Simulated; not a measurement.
# InGaP2: random displacements

Aim: for InGaP2, compute energies and forces of randomly disturbed cells.

Method: DFT LDA, scalar-relativistic, plane waves, PAW.

## 1. The system as given

The structure is trigonal, space group R3m (No. 160). Conventional cell: a = 4.055 Å, b = 4.055 Å, c = 19.903 Å, α = 90.00°, β = 90.00°, γ = 120.00°. In (site symmetry 3m) has 4 P at 2.52 to 2.58 Å in its first shell of neighbours. Ga (site symmetry 3m) is surrounded by 4 P at 2.38 to 2.45 Å. P (site symmetry 3m) is surrounded by 1 Ga at 2.38 Å and 3 In at 2.52 Å. Around P (site symmetry 3m) lie 3 Ga at 2.45 Å and 1 In at 2.58 Å.

As a file:

```xyz
4
Lattice="2.0274 1.1705 6.6343 -2.0274 1.1705 6.6343 0.0000 -2.3410 6.6343" Properties=species:S:1:pos:R:3 pbc="T T T"
In    0.0000    0.0000    9.9564
Ga    0.0000    0.0000    0.0044
P     0.0000    0.0000    2.3799
P     0.0000    0.0000   12.5381
```

It goes back to an entry of the Materials Project, which need not be the stable form.

The cell is taken as given, not relaxed at this level.

## 2. Zero of energy

Reference values: F = -10617.0868 eV; pressure -4.39 GPa; largest force 0.071 eV/Å; gap on the mesh 0.36 eV. It was computed beforehand with the settings of the runs below.

## 3. Setting up random displacements

All atoms are moved at random with no net shift, in some cells together with a random strain.

## 4. rms move = 0.192 Å

File input.yaml:

```yaml
crystal:
  lattice:
    - [1.9546363006, 1.1065451255, 6.8106511148]
    - [-1.9102321309, 1.1008920619, 6.7980791342]
    - [0.0173063882, -2.5124799234, 6.858184115]
  atoms:
    - { symbol: In, position: [0.5074088833, 0.5176758088, 0.4671847707] }
    - { symbol: Ga, position: [-0.0200140062, -0.0441842005, 0.0674999002] }
    - { symbol: P, position: [0.105511637, 0.1259991791, 0.103558226] }
    - { symbol: P, position: [0.6570924858, 0.6505082126, 0.6117561031] }
basis:
  ecutwfc: 420
kpoints:
  mp_grid: { grid: [12, 12, 12] }
hamiltonian:
  xc: lda
scf:
  occupations: { method: gaussian, width: 0.03 }
output:
  forces: true
  stress: true
  eigenvalues: true
```

Started as:

```sh
dft run input.yaml --threads 2 --pin off --max-ram 5120MiB --backend cpu --events-out ev --progress --plain --runs-dir out
```

Standard output, cut to the lines that bear on the results:

```text
Warning: RAYON_NUM_THREADS=2 ignored (pool sized by the plan → 2); use --threads N
[...]
Pseudopotentials: kind: paw
Pseudopotential: In, paw, valence charge 13, recommended cutoff 420 eV (normal), In.paw
Pseudopotential: Ga, paw, valence charge 13, recommended cutoff 420 eV (normal), Ga.paw
Pseudopotential: P, paw, valence charge 5, recommended cutoff 420 eV (normal), P.paw
Functional definition: SPW92
[...]
Crystal: 4 atoms, lattice volume = 95.327 Å³
Basis set: ecut = 420 eV, 1859 PW (Γ), FFT grids on a1−a2, a2−a3, a2
Bands: 22, of which v1, the nominal top of the filled ones, is band 18 counted from 1 (17 counted from 0)
Symmetry: 1 space group operations
Space group: P1 (ITA 1), of the structure as read, at distance tolerance 4.6e-5 Å
k-points: 868 of 1728 (time reversal used)
[...]
SCF iter   1: F=—  HF=-10616.109535 eV  |F-HF|=—  |Δ(HF+E_count)|=         —  Δρ=7.06e-3  dr2=5.88e-2  ethr=1.77e-3  ⟨swp⟩=7.0  Hψ=99691  notcnv=0
[...]
SCF iter   9: F=-10616.092106 eV  HF=-10616.092106 eV  |F-HF|=9.69e-9  |Δ(HF+E_count)|=   1.01e-8  Δρ=2.68e-6  dr2=2.24e-8  ethr=2.78e-10  ⟨swp⟩=6.2  Hψ=80151  notcnv=0
[...]
SCF converged after 9 iterations
Free energy (F): -10616.092106 eV
[...]
E sigma→0 (E₀):  -10616.092082 eV
Entropy (-TS):   -0.000048 eV (-0.012 meV/atom)
Fermi energy:    6.640672 eV
[...]
--- Forces (eV/Å), atoms counted from 1 ---
  atom   1  In    -0.17691161    -0.69844569     0.45586107
  atom   2  Ga    -0.11338795     3.31552599     0.16643150
  atom   3  P      0.21392592     0.74372996     1.51185073
  atom   4  P      0.07637137    -3.36080289    -2.13414505
[...]
--- Stress (GPa, compression-positive) ---
        0.173815       0.360573      -0.554272
        0.360573      -1.121488       2.221857
       -0.554272       2.221857      -4.968991
  P = ⅓ Tr σ = -1.9722 GPa (-19.722 kbar)
--- Band table (eV; the first three rows and the last of 868) ---
  k-point 0: bands = ["-8.9011", "-8.7869", "-8.7211", "-8.6745", "-8.6677", "-7.8584", "-7.8346", "-7.7866", "-7.7052", "-7.6921", "-5.6922", "-3.8478", "0.3073", "4.0573", "5.8058", "5.8547", "6.1755", "6.6171", "6.6536", "7.6188", "9.6026", "9.7105"]
[...]
```

Wall time 95 s (2 threads of Arm Neoverse V1, shared host); peak memory 1.5 GiB.

## 5. At rms move = 0.068 Å

File input.yaml:

```yaml
crystal:
  lattice:
    - [2.0273717651, 1.1705036343, 6.6343427726]
    - [-2.0273717651, 1.1705036343, 6.6343427726]
    - [0.0, -2.3410072687, 6.6343427726]
  atoms:
    - { symbol: In, position: [0.5080211271, 0.502114379, 0.5002780544] }
    - { symbol: Ga, position: [-0.0231507194, 0.0092836781, 0.0061555077] }
    - { symbol: P, position: [0.1251176314, 0.1262230074, 0.1063967384] }
    - { symbol: P, position: [0.6400109609, 0.6123779355, 0.6371686995] }
basis:
  ecutwfc: 420
kpoints:
  mp_grid: { grid: [12, 12, 12] }
hamiltonian:
  xc: lda
scf:
  occupations: { method: gaussian, width: 0.03 }
output:
  forces: true
  stress: true
  eigenvalues: true
```

Started as:

```sh
dft run input.yaml --threads 2 --pin off --max-ram 5120MiB --backend cpu --events-out ev --progress --plain --runs-dir out
```

Standard output, cut to the lines that bear on the results:

```text
Warning: RAYON_NUM_THREADS=2 ignored (pool sized by the plan → 2); use --threads N
[...]
[... 5 set-up lines as earlier in the session ...]
[...]
Crystal: 4 atoms, lattice volume = 94.462 Å³
Basis set: ecut = 420 eV, 1853 PW (Γ), FFT grids on a1−a3, a2−a3, a3
Bands: 22, of which v1, the nominal top of the filled ones, is band 18 counted from 1 (17 counted from 0)
[... 2 set-up lines as earlier in the session ...]
k-points: 868 of 1728 (time reversal used)
[...]
SCF iter   1: F=—  HF=-10617.003814 eV  |F-HF|=—  |Δ(HF+E_count)|=         —  Δρ=7.50e-3  dr2=5.64e-2  ethr=1.77e-3  ⟨swp⟩=6.9  Hψ=105126  notcnv=0
[...]
SCF iter   7: F=-10616.983735 eV  HF=-10616.983735 eV  |F-HF|=5.23e-9  |Δ(HF+E_count)|=   1.78e-7  Δρ=6.32e-6  dr2=4.19e-8  ethr=2.78e-10  ⟨swp⟩=7.4  Hψ=92691  notcnv=0
[...]
SCF converged after 7 iterations
Free energy (F): -10616.983735 eV
[...]
E sigma→0 (E₀):  -10616.983735 eV
Entropy (-TS):   -0.000000 eV (-0.000 meV/atom)
Fermi energy:    6.613699 eV
[...]
--- Forces (eV/Å), atoms counted from 1 ---
  atom   1  In    -0.06908525     0.24243298    -0.76566445
  atom   2  Ga     0.85662925    -0.04125046     0.71002240
  atom   3  P      0.07155869    -0.32006117     0.04757931
  atom   4  P     -0.85910648     0.11887838     0.00807832
[...]
--- Stress (GPa, compression-positive) ---
       -4.646450      -0.457714       0.345525
       -0.457714      -4.240858       0.079632
        0.345525       0.079632      -4.169259
  P = ⅓ Tr σ = -4.3522 GPa (-43.522 kbar)
--- Band table (eV; the first three rows and the last of 868) ---
[... band rows left out ...]
[...]
```

It took 89 s on 2 threads of Arm Neoverse V1, shared host; peak memory 1.5 GiB.

## 6. At rms move = 0.174 Å

File input.yaml:

```yaml
crystal:
  lattice:
    - [2.0273717651, 1.1705036343, 6.6343427726]
    - [-2.0273717651, 1.1705036343, 6.6343427726]
    - [0.0, -2.3410072687, 6.6343427726]
  atoms:
    - { symbol: In, position: [0.48516338, 0.4647611366, 0.5304425892] }
    - { symbol: Ga, position: [0.0186237918, -0.0229497061, -0.0072347353] }
    - { symbol: P, position: [0.1213864391, 0.1758418417, 0.0740323779] }
    - { symbol: P, position: [0.6248253891, 0.6323457278, 0.6527587682] }
basis:
  ecutwfc: 420
kpoints:
  mp_grid: { grid: [12, 12, 12] }
hamiltonian:
  xc: lda
scf:
  occupations: { method: gaussian, width: 0.03 }
output:
  forces: true
  stress: true
  eigenvalues: true
```

Started as:

```sh
dft run input.yaml --threads 2 --pin off --max-ram 5120MiB --backend cpu --events-out ev --progress --plain --runs-dir out
```

Standard output, cut to the lines that bear on the results:

```text
Warning: RAYON_NUM_THREADS=2 ignored (pool sized by the plan → 2); use --threads N
[...]
[... 5 set-up lines as earlier in the session ...]
[...]
Crystal: 4 atoms, lattice volume = 94.462 Å³
Basis set: ecut = 420 eV, 1853 PW (Γ), FFT grids on a1−a3, a2−a3, a3
Bands: 22, of which v1, the nominal top of the filled ones, is band 18 counted from 1 (17 counted from 0)
[... 2 set-up lines as earlier in the session ...]
k-points: 868 of 1728 (time reversal used)
[...]
SCF iter   1: F=—  HF=-10616.005698 eV  |F-HF|=—  |Δ(HF+E_count)|=         —  Δρ=7.48e-3  dr2=5.81e-2  ethr=1.77e-3  ⟨swp⟩=7.0  Hψ=106663  notcnv=0
[...]
SCF iter   7: F=-10615.984644 eV  HF=-10615.984644 eV  |F-HF|=3.24e-9  |Δ(HF+E_count)|=   1.73e-7  Δρ=5.79e-6  dr2=3.40e-8  ethr=2.78e-10  ⟨swp⟩=7.7  Hψ=94538  notcnv=0
[...]
SCF converged after 7 iterations
Free energy (F): -10615.984644 eV
[...]
E sigma→0 (E₀):  -10615.984643 eV
Entropy (-TS):   -0.000003 eV (-0.001 meV/atom)
Fermi energy:    6.776976 eV
[...]
--- Forces (eV/Å), atoms counted from 1 ---
  atom   1  In    -0.44936584     4.69775527     2.23418027
  atom   2  Ga    -1.06160660    -0.50791456     1.11250823
  atom   3  P      0.55142750    -4.86171602    -2.00711640
  atom   4  P      0.95954730     0.67187100    -1.33959446
[...]
--- Stress (GPa, compression-positive) ---
       -4.203468       3.015116      -0.273094
        3.015116       8.065250       4.202697
       -0.273094       4.202698      -5.394658
  P = ⅓ Tr σ = -0.5110 GPa (-5.110 kbar)
--- Band table (eV; the first three rows and the last of 868) ---
[... band rows left out ...]
[...]
```

Wall time 91 s (2 threads of Arm Neoverse V1, shared host); peak memory 1.5 GiB.

## 7. Changed: xc_grid 3, lower_state_search standard, accuracy low

Changes to input.yaml since step 6:

```diff
@@ -12,2 +12,3 @@
   ecutwfc: 420
+  xc_grid: 3
 kpoints:
@@ -18,5 +19,7 @@
   occupations: { method: gaussian, width: 0.03 }
+  lower_state_search: standard
 output:
   forces: true
+  eigenvalues: true
   stress: true
-  eigenvalues: true
+accuracy: low
```

Started as:

```sh
dft run input.yaml --threads 2 --pin off --max-ram 5120MiB --backend cpu --events-out ev --progress --plain --runs-dir out
```

Standard output, cut to the lines that bear on the results:

```text
Warning: RAYON_NUM_THREADS=2 ignored (pool sized by the plan → 2); use --threads N
[...]
[... 5 set-up lines as earlier in the session ...]
[...]
Crystal: 4 atoms, lattice volume = 94.462 Å³
Basis set: ecut = 420 eV, 1853 PW (Γ), FFT grids on a1−a3, a2−a3, a3, exchange–correlation on 90×90×144 points (27 copies of the dense FFT grid, shifted against one another)
Bands: 22, of which v1, the nominal top of the filled ones, is band 18 counted from 1 (17 counted from 0)
[... 2 set-up lines as earlier in the session ...]
k-points: 868 of 1728 (time reversal used)
[...]
SCF iter   1: F=—  HF=-10616.005698 eV  |F-HF|=—  |Δ(HF+E_count)|=         —  Δρ=7.48e-3  dr2=5.81e-2  ethr=1.77e-3  ⟨swp⟩=7.0  Hψ=106669  notcnv=0
[...]
SCF iter   7: F=-10615.984644 eV  HF=-10615.984644 eV  |F-HF|=3.24e-9  |Δ(HF+E_count)|=   1.73e-7  Δρ=5.79e-6  dr2=3.39e-8  ethr=2.78e-10  ⟨swp⟩=7.7  Hψ=94528  notcnv=0
[...]
SCF converged after 7 iterations
Free energy (F): -10615.984644 eV
[...]
E sigma→0 (E₀):  -10615.984643 eV
Entropy (-TS):   -0.000003 eV (-0.001 meV/atom)
Fermi energy:    6.776976 eV
[...]
--- Forces (eV/Å), atoms counted from 1 ---
  atom   1  In    -0.44936586     4.69775532     2.23418119
  atom   2  Ga    -1.06160660    -0.50791455     1.11250814
  atom   3  P      0.55142772    -4.86171606    -2.00711526
  atom   4  P      0.95954742     0.67187106    -1.33959335
[...]
--- Stress (GPa, compression-positive) ---
       -4.203467       3.015116      -0.273094
        3.015116       8.065253       4.202698
       -0.273094       4.202699      -5.394662
  P = ⅓ Tr σ = -0.5110 GPa (-5.110 kbar)
--- Band table (eV; the first three rows and the last of 868) ---
[... band rows left out ...]
[...]
```

It took 94 s on 2 threads of Arm Neoverse V1, shared host; peak memory 1.5 GiB.

| run | ending | energy change | pressure (GPa) | gap (eV) | force (eV/Å) | cycles | time |
| --- | --- | --- | --- | --- | --- | --- | --- |
| step 6 | converged | 0 | -0.5 | 0.09 | 5.29 | 7 | 91 s |
| variant | converged | 0.0 meV/atom | -0.5 | 0.09 | 5.29 | 7 | 94 s |

Changing the numerical grids, search for lower states and accuracy level hardly moves the energy: 0.0 meV/atom.

(Continued in part 2 of 2.)
